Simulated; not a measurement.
Molecular dynamics of Rb2CuPbN6O12

Input file:

```yaml
crystal:
  lattice:
    - [0.0, 5.463898, 5.468948]
    - [5.358706, 0.0, 5.468948]
    - [5.358706, 5.463898, 0.0]
  atoms:
    - { symbol: Rb, position: [0.75, 0.75, 0.75] }
    - { symbol: Rb, position: [0.25, 0.25, 0.25] }
    - { symbol: Cu, position: [0.0, 0.0, 0.0] }
    - { symbol: Pb, position: [0.5, 0.5, 0.5] }
    - { symbol: "N", position: [0.20114, 0.79886, 0.20114] }
    - { symbol: "N", position: [0.79886, 0.20114, 0.79886] }
    - { symbol: "N", position: [0.1944, 0.8056, 0.8056] }
    - { symbol: "N", position: [0.8056, 0.1944, 0.1944] }
    - { symbol: "N", position: [0.19998, 0.19998, 0.80002] }
    - { symbol: "N", position: [0.80002, 0.80002, 0.19998] }
    - { symbol: O, position: [0.36146, 0.16288, 0.63854] }
    - { symbol: O, position: [0.83712, 0.63854, 0.16288] }
    - { symbol: O, position: [0.16288, 0.36146, 0.83712] }
    - { symbol: O, position: [0.63854, 0.83712, 0.36146] }
    - { symbol: O, position: [0.35883, 0.83611, 0.16389] }
    - { symbol: O, position: [0.64117, 0.16389, 0.83611] }
    - { symbol: O, position: [0.83611, 0.35883, 0.64117] }
    - { symbol: O, position: [0.16389, 0.64117, 0.35883] }
    - { symbol: O, position: [0.35313, 0.64687, 0.84305] }
    - { symbol: O, position: [0.15695, 0.84305, 0.64687] }
    - { symbol: O, position: [0.64687, 0.35313, 0.15695] }
    - { symbol: O, position: [0.84305, 0.15695, 0.35313] }
basis:
  ecutwfc: 420.0
kpoints:
  mp_grid: { grid: [2, 2, 2] }
hamiltonian:
  xc: pbe
scf:
  occupations: { method: fermi_dirac, width: 0.05 }
  lower_state_search: "off"
md:
  timestep: 1
  n_steps: 170
  ensemble: nvt_nose_hoover
  temperature: 500.0
  initial_velocities: maxwell_boltzmann
  seed: 234700
  nose_hoover: { tau: 200.0, chain_length: 5 }
```

Launched with:

```bash
$ dft run input.yaml --threads 2 --pin off --max-ram 5120MiB --backend cpu --events-out ev --progress --plain --runs-dir out
```

It starts from an unrelaxed structure (largest force component 1.39 eV/Å).

Output, in part (step lines):

```
md step     0: t =     0.00 fs  T =   500.0 K  F+E_penalty+E_count = -34163.42234415 eV  E_kin = 1.357230 eV  conserved = -34162.06511416 eV  (14 SCF iters)
md step     1: t =     1.00 fs  T =   502.4 K  F+E_penalty+E_count = -34163.42899830 eV  E_kin = 1.363839 eV  conserved = -34162.06515884 eV  (14 SCF iters)
md step     2: t =     2.00 fs  T =   494.0 K  F+E_penalty+E_count = -34163.40592876 eV  E_kin = 1.341023 eV  conserved = -34162.06490600 eV  (14 SCF iters)
md step     3: t =     3.00 fs  T =   476.2 K  F+E_penalty+E_count = -34163.35712739 eV  E_kin = 1.292736 eV  conserved = -34162.06439198 eV  (15 SCF iters)
md step     4: t =     4.00 fs  T =   452.0 K  F+E_penalty+E_count = -34163.29068906 eV  E_kin = 1.226985 eV  conserved = -34162.06370817 eV  (15 SCF iters)
md step     5: t =     5.00 fs  T =   425.3 K  F+E_penalty+E_count = -34163.21734053 eV  E_kin = 1.154359 eV  conserved = -34162.06299551 eV  (7 SCF iters)
md step     6: t =     6.00 fs  T =   400.0 K  F+E_penalty+E_count = -34163.14819747 eV  E_kin = 1.085809 eV  conserved = -34162.06241869 eV  (5 SCF iters)
md step     7: t =     7.00 fs  T =   379.5 K  F+E_penalty+E_count = -34163.09222365 eV  E_kin = 1.030167 eV  conserved = -34162.06211352 eV  (5 SCF iters)
[... lines left out ...]
md step   170: t =   170.00 fs  T =   322.2 K  F+E_penalty+E_count = -34162.71623068 eV  E_kin = 0.874496 eV  conserved = -34162.06245565 eV  (14 SCF iters)
```

The steps, from the saved trajectory:

```json
{"time (fs)": "0", "T (K)": "500", "potential energy less start (eV)": "0.000", "conserved less start (meV/atom)": "0.00"}
{"time (fs)": "5", "T (K)": "425", "potential energy less start (eV)": "0.205", "conserved less start (meV/atom)": "0.10"}
{"time (fs)": "10", "T (K)": "355", "potential energy less start (eV)": "0.396", "conserved less start (meV/atom)": "0.10"}
{"time (fs)": "15", "T (K)": "333", "potential energy less start (eV)": "0.454", "conserved less start (meV/atom)": "0.07"}
{"time (fs)": "20", "T (K)": "298", "potential energy less start (eV)": "0.553", "conserved less start (meV/atom)": "0.12"}
{"time (fs)": "25", "T (K)": "316", "potential energy less start (eV)": "0.503", "conserved less start (meV/atom)": "0.04"}
{"time (fs)": "30", "T (K)": "236", "potential energy less start (eV)": "0.722", "conserved less start (meV/atom)": "0.10"}
{"time (fs)": "35", "T (K)": "225", "potential energy less start (eV)": "0.756", "conserved less start (meV/atom)": "0.14"}
{"time (fs)": "40", "T (K)": "332", "potential energy less start (eV)": "0.463", "conserved less start (meV/atom)": "0.01"}
{"time (fs)": "45", "T (K)": "286", "potential energy less start (eV)": "0.593", "conserved less start (meV/atom)": "0.10"}
{"time (fs)": "50", "T (K)": "247", "potential energy less start (eV)": "0.702", "conserved less start (meV/atom)": "0.09"}
{"time (fs)": "55", "T (K)": "218", "potential energy less start (eV)": "0.784", "conserved less start (meV/atom)": "0.09"}
{"time (fs)": "60", "T (K)": "223", "potential energy less start (eV)": "0.774", "conserved less start (meV/atom)": "0.11"}
{"time (fs)": "65", "T (K)": "254", "potential energy less start (eV)": "0.694", "conserved less start (meV/atom)": "0.03"}
{"time (fs)": "70", "T (K)": "152", "potential energy less start (eV)": "0.978", "conserved less start (meV/atom)": "0.12"}
{"time (fs)": "75", "T (K)": "127", "potential energy less start (eV)": "1.047", "conserved less start (meV/atom)": "0.13"}
{"time (fs)": "80", "T (K)": "206", "potential energy less start (eV)": "0.836", "conserved less start (meV/atom)": "0.05"}
{"time (fs)": "85", "T (K)": "222", "potential energy less start (eV)": "0.798", "conserved less start (meV/atom)": "0.09"}
{"time (fs)": "90", "T (K)": "213", "potential energy less start (eV)": "0.829", "conserved less start (meV/atom)": "0.08"}
{"time (fs)": "95", "T (K)": "188", "potential energy less start (eV)": "0.903", "conserved less start (meV/atom)": "0.11"}
{"time (fs)": "100", "T (K)": "223", "potential energy less start (eV)": "0.814", "conserved less start (meV/atom)": "0.11"}
{"time (fs)": "105", "T (K)": "278", "potential energy less start (eV)": "0.674", "conserved less start (meV/atom)": "0.04"}
{"time (fs)": "110", "T (K)": "216", "potential energy less start (eV)": "0.853", "conserved less start (meV/atom)": "0.10"}
{"time (fs)": "115", "T (K)": "167", "potential energy less start (eV)": "0.993", "conserved less start (meV/atom)": "0.13"}
{"time (fs)": "120", "T (K)": "222", "potential energy less start (eV)": "0.848", "conserved less start (meV/atom)": "0.07"}
{"time (fs)": "125", "T (K)": "242", "potential energy less start (eV)": "0.805", "conserved less start (meV/atom)": "0.09"}
{"time (fs)": "130", "T (K)": "220", "potential energy less start (eV)": "0.874", "conserved less start (meV/atom)": "0.10"}
{"time (fs)": "135", "T (K)": "218", "potential energy less start (eV)": "0.891", "conserved less start (meV/atom)": "0.12"}
{"time (fs)": "140", "T (K)": "275", "potential energy less start (eV)": "0.746", "conserved less start (meV/atom)": "0.10"}
{"time (fs)": "145", "T (K)": "346", "potential energy less start (eV)": "0.567", "conserved less start (meV/atom)": "0.06"}
{"time (fs)": "150", "T (K)": "320", "potential energy less start (eV)": "0.652", "conserved less start (meV/atom)": "0.09"}
{"time (fs)": "155", "T (K)": "279", "potential energy less start (eV)": "0.779", "conserved less start (meV/atom)": "0.14"}
{"time (fs)": "160", "T (K)": "342", "potential energy less start (eV)": "0.619", "conserved less start (meV/atom)": "0.10"}
{"time (fs)": "165", "T (K)": "385", "potential energy less start (eV)": "0.518", "conserved less start (meV/atom)": "0.06"}
{"time (fs)": "170", "T (K)": "322", "potential energy less start (eV)": "0.706", "conserved less start (meV/atom)": "0.12"}
```

All steps were run. The conserved energy stayed within 0.18 meV per atom of its start (net change 0.12 meV per atom), so the integration is sound. The mean temperature of the second half is 48 % below the set value. A run of 0.17 ps of so small a system gives no equilibrium averages. Limits of this set-up: coarse k mesh, odd electron count without spin.

Mean squared displacements from the first frame to the last, about the centre of mass: Rb 0.03 Å², Cu 0.01 Å², Pb 0.01 Å², N 0.02 Å², O 0.04 Å².

Last frame:

```xyz
22
Lattice="0.0000 5.4639 5.4689 5.3587 0.0000 5.4689 5.3587 5.4639 0.0000" Properties=species:S:1:pos:R:3
Rb 8.202 8.102 8.118
Rb 2.640 2.595 2.800
Cu -0.040 0.031 0.068
Pb 5.345 5.566 5.448
N 5.520 2.172 5.418
N 5.423 8.787 5.432
N 8.633 5.377 5.469
N 2.048 5.442 5.402
N 5.320 5.528 2.297
N 5.145 5.534 8.696
O 4.344 5.535 3.027
O 4.083 5.387 8.087
O 6.479 5.601 2.810
O 6.242 5.250 8.182
O 5.311 2.805 6.512
O 5.416 8.159 4.324
O 5.395 8.179 6.553
O 5.375 2.773 4.346
O 7.897 6.378 5.730
O 8.030 4.265 5.405
O 2.772 4.447 5.636
O 2.674 6.530 5.204
```

The run took 14 min on 2 threads of Intel(R) Xeon(R) Platinum 8488C (Sapphire Rapids) (shared host), peak memory 1 GiB.
